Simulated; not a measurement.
# NaI: the cell at several levels of theory, part 2 of 3

Plane waves. The steps go on from the part before.

## Step 5: Relaxation with LDA

Start: the result of step 2.

Contents of input.yaml:

```yaml
crystal:
  lattice:
    - [0.0, 3.2630858841, 3.2630858841]
    - [3.2630858841, 0.0, 3.2630858841]
    - [3.2630858841, 3.2630858841, 0.0]
  atoms:
    - { symbol: Na, position: [0.0, 0.0, 0.0] }
    - { symbol: I, position: [0.5, 0.5, 0.5] }
kpoints:
  mp_grid: { grid: [6, 6, 6] }
hamiltonian:
  xc: lda
scf:
  occupations: { method: fermi_dirac, width: 0.02 }
relax:
  f_tol: 0.005
  cell: {}
output:
  write_density: true
  write_potential: true
  elf: true
  volumetric_format: npy
```

Launch:

```bash
$ dft run input.yaml --threads 2 --pin off --max-ram 29491MiB --backend cpu --events-out ev --progress --plain --runs-dir out
```

Output:

```text
Engine: dft, x86_64-unknown-linux-gnu
Pseudopotentials: kind: paw
Pseudopotential: Na, paw, valence charge 9, recommended cutoff 420 eV (normal), Na.paw
Pseudopotential: I, paw, valence charge 17, recommended cutoff 420 eV (normal), I.paw
Functional definition: SPW92
  exchange = slater_x
  correlation = pw_c
Crystal: 2 atoms, lattice volume = 69.489 Å³
Basis set: ecut = 420 eV, 1363 PW (Γ)
Bands: 17, of which v1, the nominal top of the filled ones, is band 13 counted from 1 (12 counted from 0)
Symmetry: 48 space group operations
Space group: Fm-3m (ITA 225), of the structure as read, at distance tolerance 4.1e-5 Å
k-points: 16 of 216
Non-local potential: Na, projectors of the file, l = 0: 3, l = 1: 2, l = 2: 1
Non-local potential: I, projectors of the file, l = 0: 2, l = 1: 2, l = 2: 2, l = 3: 2
PAW form: soft (Blöchl's): semilocal exchange-correlation on the pseudo side does not see the compensation charge
PAW frozen core: Na, regenerated for the run's functional, and the local potential with it (the file was generated under x = pbe(κ = 0.804, μ = 0.2195149727645171), c = pbe(β = 0.06672455060314922))
PAW frozen core: I, regenerated for the run's functional, and the local potential with it (the file was generated under x = pbe(κ = 0.804, μ = 0.2195149727645171), c = pbe(β = 0.06672455060314922))
PAW one-centre angular grid: Na, 110 points (default); XC on 64 Gauss nodes
PAW one-centre angular grid: I, 590 points (default); XC on 64 Gauss nodes
Initial density: superposition of atomic densities (neutral atoms: chi_scale 0, normalization atom), corrected by the library's trained network
Initial wavefunctions: pseudopotential atomic-orbital guess
Functional: x = slater, c = lda
SCF iter   1: F=—  HF=-8824.960775 eV  |F-HF|=—  |Δ(HF+E_count)|=         —  Δρ=5.16e-3  dr2=7.41e-3  ethr=1.77e-3  ⟨swp⟩=6.4  Hψ=1486  notcnv=0
preconditioner: auto → none  [insulator: Δε(μ)=3.260 eV  Ē_g=10.355 eV  σ=0.020 eV  W_gap=1.00  n_scr=14 (ndim 8)  ℏωp=12.6 eV  f_vac=0.081  D(μ)=0.00/eV (n_scr^D=0)  ε∞_Penn≈2.5]
SCF iter   2: F=—  HF=-8824.955974 eV  |F-HF|=—  |Δ(HF+E_count)|=   4.80e-3  Δρ=1.89e-3  dr2=1.77e-3  ethr=2.85e-5  ⟨swp⟩=2.0  Hψ=672  notcnv=0
SCF iter   3: F=—  HF=-8824.955663 eV  |F-HF|=—  |Δ(HF+E_count)|=   3.11e-4  Δρ=6.88e-4  dr2=2.81e-4  ethr=6.81e-6  ⟨swp⟩=2.0  Hψ=522  notcnv=0
SCF iter   4: F=—  HF=-8824.955574 eV  |F-HF|=—  |Δ(HF+E_count)|=   8.98e-5  Δρ=2.12e-4  dr2=1.52e-5  ethr=1.08e-6  ⟨swp⟩=2.1  Hψ=349  notcnv=0
SCF iter   5: F=—  HF=-8824.955569 eV  |F-HF|=—  |Δ(HF+E_count)|=   4.68e-6  Δρ=1.51e-5  dr2=2.56e-7  ethr=5.84e-8  ⟨swp⟩=1.9  Hψ=407  notcnv=0
SCF iter   6: F=-8824.955569 eV  HF=-8824.955569 eV  |F-HF|=1.21e-9  |Δ(HF+E_count)|=   9.93e-8  Δρ=1.58e-6  dr2=1.08e-9  ethr=3.85e-10  ⟨swp⟩=8.5  Hψ=1671  notcnv=0
SCF 1 converged in 6 iterations: F = -8824.955569 eV  dr2 = 1.08e-9
relax step   1: F+E_penalty+E_count = -8824.95556880 eV  Δ(F+E_penalty+E_count) = +0.000e0 eV  max|allowed force component| = 4.026e-29 eV/Å  Δτ_max = 0.0000 Å  P = -1.923 GPa  Ω = 69.489 Å³  (6 SCF iters, dr2 threshold 1.00e-7 eV, accepted)
Crystal: 2 atoms, lattice volume = 65.533 Å³
Basis set: ecut = 420 eV, 1243 PW (Γ)
Initial density: handed on by an earlier stage of this run
Initial wavefunctions: those handed on with the density
iter 1 solved again at ethr=1.84e-5 eV; its pass at ethr=3.10e-3 eV (dr2=4.78e-3 eV) is discarded
SCF iter   1: F=—  HF=-8824.997502 eV  |F-HF|=—  |Δ(HF+E_count)|=         —  Δρ=2.01e-3  dr2=4.79e-3  ethr=1.84e-5  ⟨swp⟩=2.1  Hψ=1896  notcnv=0
preconditioner: auto → none  [insulator: Δε(μ)=3.372 eV  Ē_g=10.543 eV  σ=0.020 eV  W_gap=1.00  n_scr=14 (ndim 8)  ℏωp=13.0 eV  f_vac=0.042  D(μ)=0.00/eV (n_scr^D=0)  ε∞_Penn≈2.5]
SCF iter   2: F=—  HF=-8824.995048 eV  |F-HF|=—  |Δ(HF+E_count)|=   2.45e-3  Δρ=7.49e-4  dr2=3.40e-4  ethr=1.84e-5  ⟨swp⟩=3.0  Hψ=496  notcnv=0
SCF iter   3: F=—  HF=-8824.994885 eV  |F-HF|=—  |Δ(HF+E_count)|=   1.63e-4  Δρ=3.06e-4  dr2=4.95e-5  ethr=1.31e-6  ⟨swp⟩=2.0  Hψ=465  notcnv=0
SCF iter   4: F=—  HF=-8824.994861 eV  |F-HF|=—  |Δ(HF+E_count)|=   2.43e-5  Δρ=3.34e-5  dr2=1.14e-6  ethr=1.90e-7  ⟨swp⟩=1.9  Hψ=359  notcnv=0
SCF iter   5: F=-8824.994861 eV  HF=-8824.994861 eV  |F-HF|=1.11e-9  |Δ(HF+E_count)|=   2.61e-7  Δρ=7.51e-6  dr2=2.44e-8  ethr=7.69e-10  ⟨swp⟩=9.0  Hψ=1757  notcnv=0
SCF 2 converged in 5 iterations: F = -8824.994861 eV  dr2 = 2.44e-8
  Residual-converged pass: ⟨swp⟩=1.0  Hψ=336  notcnv=0  max |occ|·‖R‖ = 7.0e-9 eV (tolerance 1.0e-8 eV)  dr2=2.44e-8  dr2_onsite=7.56e-9  max |Δocc| = 0.0e0
relax step   2: F+E_penalty+E_count = -8824.99486081 eV  Δ(F+E_penalty+E_count) = -3.929e-2 eV  max|allowed force component| = 1.104e-28 eV/Å  Δτ_max = 0.0000 Å  P = -1.175 GPa  Ω = 65.533 Å³  energy of the carried Pulay correction = +4.476e-4 eV  (5 SCF iters, dr2 threshold 2.00e-7 eV, accepted)
Crystal: 2 atoms, lattice volume = 60.153 Å³
iter 1 solved again at ethr=3.30e-5 eV; its pass at ethr=3.10e-3 eV (dr2=8.57e-3 eV) is discarded
SCF iter   1: F=—  HF=-8825.015138 eV  |F-HF|=—  |Δ(HF+E_count)|=         —  Δρ=2.93e-3  dr2=8.50e-3  ethr=3.30e-5  ⟨swp⟩=2.1  Hψ=1953  notcnv=0
preconditioner: auto → none  [insulator: Δε(μ)=3.617 eV  Ē_g=10.865 eV  σ=0.020 eV  W_gap=1.00  n_scr=14 (ndim 8)  ℏωp=13.5 eV  f_vac=0.021  D(μ)=0.00/eV (n_scr^D=0)  ε∞_Penn≈2.6]
SCF iter   2: F=—  HF=-8825.010719 eV  |F-HF|=—  |Δ(HF+E_count)|=   4.42e-3  Δρ=1.10e-3  dr2=6.20e-4  ethr=3.27e-5  ⟨swp⟩=3.0  Hψ=580  notcnv=0
SCF iter   3: F=—  HF=-8825.010428 eV  |F-HF|=—  |Δ(HF+E_count)|=   2.91e-4  Δρ=4.34e-4  dr2=8.34e-5  ethr=2.38e-6  ⟨swp⟩=2.0  Hψ=468  notcnv=0
SCF iter   4: F=—  HF=-8825.010387 eV  |F-HF|=—  |Δ(HF+E_count)|=   4.15e-5  Δρ=4.29e-5  dr2=1.62e-6  ethr=3.21e-7  ⟨swp⟩=1.9  Hψ=314  notcnv=0
SCF iter   5: F=-8825.010386 eV  HF=-8825.010386 eV  |F-HF|=3.05e-9  |Δ(HF+E_count)|=   3.21e-7  Δρ=1.03e-5  dr2=3.97e-8  ethr=7.69e-10  ⟨swp⟩=9.1  Hψ=1832  notcnv=0
SCF 3 converged in 5 iterations: F = -8825.010386 eV  dr2 = 3.97e-8
  Residual-converged pass: ⟨swp⟩=1.0  Hψ=336  notcnv=0  max |occ|·‖R‖ = 6.8e-9 eV (tolerance 1.0e-8 eV)  dr2=3.97e-8  dr2_onsite=1.70e-8  max |Δocc| = 0.0e0
relax step   3: F+E_penalty+E_count = -8825.01038637 eV  Δ(F+E_penalty+E_count) = -1.553e-2 eV  max|allowed force component| = 1.108e-28 eV/Å  Δτ_max = 0.0000 Å  P = +0.425 GPa  Ω = 60.153 Å³  energy of the carried Pulay correction = +1.100e-3 eV  (5 SCF iters, dr2 threshold 2.00e-7 eV, accepted)
Crystal: 2 atoms, lattice volume = 61.494 Å³
iter 1 solved again at ethr=2.22e-6 eV; its pass at ethr=3.10e-3 eV (dr2=5.78e-4 eV) is discarded
SCF iter   1: F=—  HF=-8825.012058 eV  |F-HF|=—  |Δ(HF+E_count)|=         —  Δρ=7.51e-4  dr2=5.76e-4  ethr=2.22e-6  ⟨swp⟩=2.0  Hψ=2011  notcnv=0
preconditioner: auto → none  [insulator: Δε(μ)=3.628 eV  Ē_g=10.840 eV  σ=0.020 eV  W_gap=1.00  n_scr=14 (ndim 8)  ℏωp=13.4 eV  f_vac=0.029  D(μ)=0.00/eV (n_scr^D=0)  ε∞_Penn≈2.5]
SCF iter   2: F=—  HF=-8825.011757 eV  |F-HF|=—  |Δ(HF+E_count)|=   3.01e-4  Δρ=2.86e-4  dr2=4.36e-5  ethr=2.21e-6  ⟨swp⟩=2.2  Hψ=463  notcnv=0
SCF iter   3: F=—  HF=-8825.011737 eV  |F-HF|=—  |Δ(HF+E_count)|=   2.07e-5  Δρ=1.12e-4  dr2=5.81e-6  ethr=1.68e-7  ⟨swp⟩=2.0  Hψ=465  notcnv=0
SCF iter   4: F=-8825.011734 eV  HF=-8825.011734 eV  |F-HF|=8.37e-8  |Δ(HF+E_count)|=   2.67e-6  Δρ=1.19e-5  dr2=1.35e-7  ethr=7.69e-10  ⟨swp⟩=7.9  Hψ=1713  notcnv=0
SCF 4 converged in 4 iterations: F = -8825.011734 eV  dr2 = 1.35e-7
relax step   4: F+E_penalty+E_count = -8825.01173409 eV  Δ(F+E_penalty+E_count) = -1.348e-3 eV  max|allowed force component| = 1.269e-29 eV/Å  Δτ_max = 0.0000 Å  P = -0.053 GPa  Ω = 61.494 Å³  energy of the carried Pulay correction = +9.325e-4 eV  (4 SCF iters, dr2 threshold 2.00e-7 eV, accepted)
Crystal: 2 atoms, lattice volume = 61.347 Å³
iter 1 solved again at ethr=2.30e-8 eV; its pass at ethr=3.10e-3 eV (dr2=5.99e-6 eV) is discarded
SCF iter   1: F=—  HF=-8825.011783 eV  |F-HF|=—  |Δ(HF+E_count)|=         —  Δρ=8.07e-5  dr2=7.34e-6  ethr=2.30e-8  ⟨swp⟩=2.0  Hψ=1691  notcnv=0
preconditioner: auto → none  [insulator: Δε(μ)=3.617 eV  Ē_g=10.835 eV  σ=0.020 eV  W_gap=1.00  n_scr=14 (ndim 8)  ℏωp=13.4 eV  f_vac=0.028  D(μ)=0.00/eV (n_scr^D=0)  ε∞_Penn≈2.5]
SCF iter   2: F=—  HF=-8825.011779 eV  |F-HF|=—  |Δ(HF+E_count)|=   3.74e-6  Δρ=2.83e-5  dr2=4.45e-7  ethr=2.30e-8  ⟨swp⟩=2.1  Hψ=392  notcnv=0
SCF iter   3: F=—  HF=-8825.011779 eV  |F-HF|=—  |Δ(HF+E_count)|=   2.24e-7  Δρ=1.18e-5  dr2=6.84e-8  ethr=1.71e-9  ⟨swp⟩=2.0  Hψ=464  notcnv=0
SCF iter   4: F=-8825.011779 eV  HF=-8825.011779 eV  |F-HF|=1.03e-9  |Δ(HF+E_count)|=   3.53e-8  Δρ=1.25e-6  dr2=1.47e-9  ethr=2.69e-11  ⟨swp⟩=6.4  Hψ=1522  notcnv=0
SCF 5 converged in 4 iterations: F = -8825.011779 eV  dr2 = 1.47e-9
relax step   5: F+E_penalty+E_count = -8825.01177853 eV  Δ(F+E_penalty+E_count) = -4.444e-5 eV  max|allowed force component| = 1.603e-29 eV/Å  Δτ_max = 0.0000 Å  P = -0.004 GPa  Ω = 61.347 Å³  energy of the carried Pulay correction = +9.507e-4 eV  (4 SCF iters, dr2 threshold 6.99e-9 eV, accepted)
Initial wavefunctions: pseudopotential atomic-orbital guess (no wavefunctions were taken with the density)
iter 1 solved again at ethr=3.65e-6 eV; its pass at ethr=3.10e-3 eV (dr2=9.49e-4 eV) is discarded
SCF iter   1: F=—  HF=-8825.010797 eV  |F-HF|=—  |Δ(HF+E_count)|=         —  Δρ=9.72e-5  dr2=8.70e-7  ethr=3.65e-6  ⟨swp⟩=2.4  Hψ=2123  notcnv=0
eigensolver tolerance schedule: the retry pair's looser diagonalisation over-reported the residual by 1090.44 of it (diagonalisation noise at an unbounded share of the residual, at the tolerance the schedule requests for it); recorded, not acted on — ethr = c·dr2/N_el stays at c = 1.0e-1
preconditioner: auto → none  [insulator: Δε(μ)=3.619 eV  Ē_g=10.836 eV  σ=0.020 eV  W_gap=1.00  n_scr=14 (ndim 8)  ℏωp=13.4 eV  f_vac=0.035  D(μ)=0.00/eV (n_scr^D=0)  ε∞_Penn≈2.5]
SCF iter   2: F=—  HF=-8825.010794 eV  |F-HF|=—  |Δ(HF+E_count)|=   3.07e-6  Δρ=4.56e-5  dr2=1.67e-7  ethr=3.34e-9  ⟨swp⟩=2.2  Hψ=495  notcnv=0
SCF iter   3: F=—  HF=-8825.010794 eV  |F-HF|=—  |Δ(HF+E_count)|=   7.08e-8  Δρ=5.97e-6  dr2=4.86e-9  ethr=6.43e-10  ⟨swp⟩=2.8  Hψ=452  notcnv=0
SCF iter   4: F=—  HF=-8825.010794 eV  |F-HF|=—  |Δ(HF+E_count)|=   2.02e-9  Δρ=1.31e-6  dr2=8.71e-10  ethr=1.87e-11  ⟨swp⟩=2.0  Hψ=480  notcnv=0
SCF iter   5: F=-8825.010794 eV  HF=-8825.010794 eV  |F-HF|=1.82e-12  |Δ(HF+E_count)|=  4.58e-10  Δρ=2.03e-7  dr2=1.19e-11  ethr=1.00e-12  ⟨swp⟩=5.5  Hψ=1543  notcnv=0
SCF 6 converged in 5 iterations: F = -8825.010794 eV  dr2 = 1.19e-11
relax step   6: F+E_penalty+E_count = -8825.01079414 eV  Δ(F+E_penalty+E_count) = +9.844e-4 eV  max|allowed force component| = 1.841e-29 eV/Å  Δτ_max = 0.0000 Å  P = -0.005 GPa  Ω = 61.347 Å³  stress off target by 5.34e-3 GPa  SCF on the basis re-selected at this cell (its energy is not comparable with the rows above)  (5 SCF iters)
basis re-selected at this cell: Δ(F+E_penalty+E_count) = +9.844e-4 eV, ΔP = -0.002 GPa vs the last step (what re-selecting the basis moved, of the pressure what is left beyond the Pulay correction that the steps carried, after the strain that the cell walked since its last selection, with what the two solves' SCF thresholds leave and, on support functions, any second-order correction that the steps lacked; it is no measure of the basis error at this ecutwfc). The dense FFT grid was sized anew with the basis: this SCF ran on 30×30×30 points, the steps before it on 32×32×32, so part of this shift can come from that change (see relax.cell in the input reference). This SCF's stress stands 5.34e-3 GPa from its target on what of the cell is left free (relax.cell.stress_tol is 5.00e-2 GPa) and its largest allowed force component is 1.84e-29 eV/Å (relax.f_tol is 5.00e-3 eV/Å): within both
SCF converged after 5 iterations
Free energy (F): -8825.010794 eV
Harris-Foulkes:  -8825.010794 eV  (|F-HF|=1.82e-12)
Internal energy: -8825.010794 eV  (E = F + TS)
E sigma→0 (E₀):  -8825.010794 eV
Fermi energy:    5.567565 eV
--- Per-component energies (eV) ---
  E_band       = -596.623933
  E_kinetic    = 311.422834
  E_local      = -3227.143592  (includes V_loc(G=0)·N_el)
  E_nonlocal   = 31.570518
  E_hartree    = 1464.025306
  E_xc         = -166.022623
  E_vxc        = -179.076579  (∫ρ·V_xc dr)
  E_paw        = -4905.419916  (= ΣΔE_a)
  E_vpaw       = -461.447607  (= ΣTr[D̂ρ^β])
  E_aug_tail   = 0.000042  (compensation charges beyond the density's cutoff)
  E_ewald      = -2334.365468
  E_core_change = 0.922105  (= ΣΔE_core)
  E_smearing   = -0.000000  (= −TS)
  E_closure    = 0.000000  (closes the sum)
  Σ components = -8825.010794   (vs F -8825.010794, Δ=0.00e0)
--- Forces (eV/Å), atoms counted from 1 ---
  atom   1  Na    -0.00000000     0.00000000     0.00000000
  atom   2  I      0.00000000    -0.00000000    -0.00000000
  max |Σ_I F_I| component: 3.68e-29 eV/Å
--- Stress (GPa, compression-positive) ---
       -0.005342      -0.000000      -0.000000
       -0.000000      -0.005342       0.000000
       -0.000000      -0.000000      -0.005342
  P = ⅓ Tr σ = -0.0053 GPa (-0.053 kbar)
--- Band table (eV; the first three rows and the last of 16) ---
  k-point 0: bands = ["-46.0741", "-39.4005", "-39.4005", "-39.3957", "-39.3957", "-39.3957", "-18.5818", "-18.5818", "-18.5818", "-7.6589", "3.7468", "3.7468", "3.7468", "7.3654", "11.5834", "11.5834", "11.5834"]
  k-point 1: bands = ["-46.0740", "-39.4005", "-39.4005", "-39.3956", "-39.3956", "-39.3956", "-18.5842", "-18.5819", "-18.5819", "-7.5615", "2.8486", "3.6512", "3.6512", "8.2571", "11.1028", "11.8161", "11.8161"]
  k-point 2: bands = ["-46.0740", "-39.4004", "-39.4004", "-39.3956", "-39.3955", "-39.3955", "-18.5889", "-18.5821", "-18.5821", "-7.3519", "1.6235", "3.4748", "3.4748", "8.7281", "11.4136", "11.4136", "12.0507"]
  k-point 15: bands = ["-46.0739", "-39.4005", "-39.4003", "-39.3956", "-39.3954", "-39.3952", "-18.5877", "-18.5857", "-18.5849", "-7.1301", "1.7193", "2.3917", "2.6533", "9.0724", "10.0665", "12.4804", "12.5087"]
--- Relaxed structure (5 steps of the walk, 5 accepted, 1 SCFs on fresh bases) ---
  F+E_penalty+E_count = -8825.01079414 eV   max|allowed force component| = 1.841e-29 eV/Å   (the final SCF, on the basis selected at the relaxed cell)
  cell:  # Å, volume = 61.3473 Å³
    - [4.267374083983341e-34, 3.130317948393818, 3.130317948393818]
    - [3.130317948393818, -1.888472260335256e-33, 3.130317948393818]
    - [3.130317948393818, 3.130317948393818, -6.401061116325084e-34]
  atoms:
    - { symbol: Na, position: [-3.3814536371405076e-36, 3.535156074945706e-36, 3.227751197751751e-36] }
    - { symbol: I, position: [0.5, 0.5, 0.5] }
```

Run time: 3.3 s. Hardware: 2 threads of AMD EPYC 7R13 (Zen 3), shared host; peak memory 0.46 GiB.

Ionic steps:

| step | energy change (meV/atom) | largest force (eV/Å) | pressure (GPa) | volume (Å³/atom) |
| --- | --- | --- | --- | --- |
| 1 | 0.0 | 0.0000 | -1.92 | 34.744 |
| 2 | -19.6 | 0.0000 | -1.18 | 32.766 |
| 3 | -27.4 | 0.0000 | 0.43 | 30.077 |
| 4 | -28.1 | 0.0000 | -0.05 | 30.747 |
| 5 | -28.1 | 0.0000 | 0.00 | 30.674 |
| 6 | -27.6 | 0.0000 | -0.01 | 30.674 |

Step 6 solves the same cell on a plane-wave basis chosen anew, so the energy can jump there without a move.

The table lists every geometry solved, with passes on a fresh basis, whose energies don't compare exactly with the rows above.

```
                       before   after    change
                a (Å)   6.526   6.261   -4.07 %
     volume (Å³/atom)  34.744  30.674  -11.72 %
shortest distance (Å)   3.263   3.130   -4.07 %
          space group   Fm-3m   Fm-3m      same
```

[end of part 2 of 3]
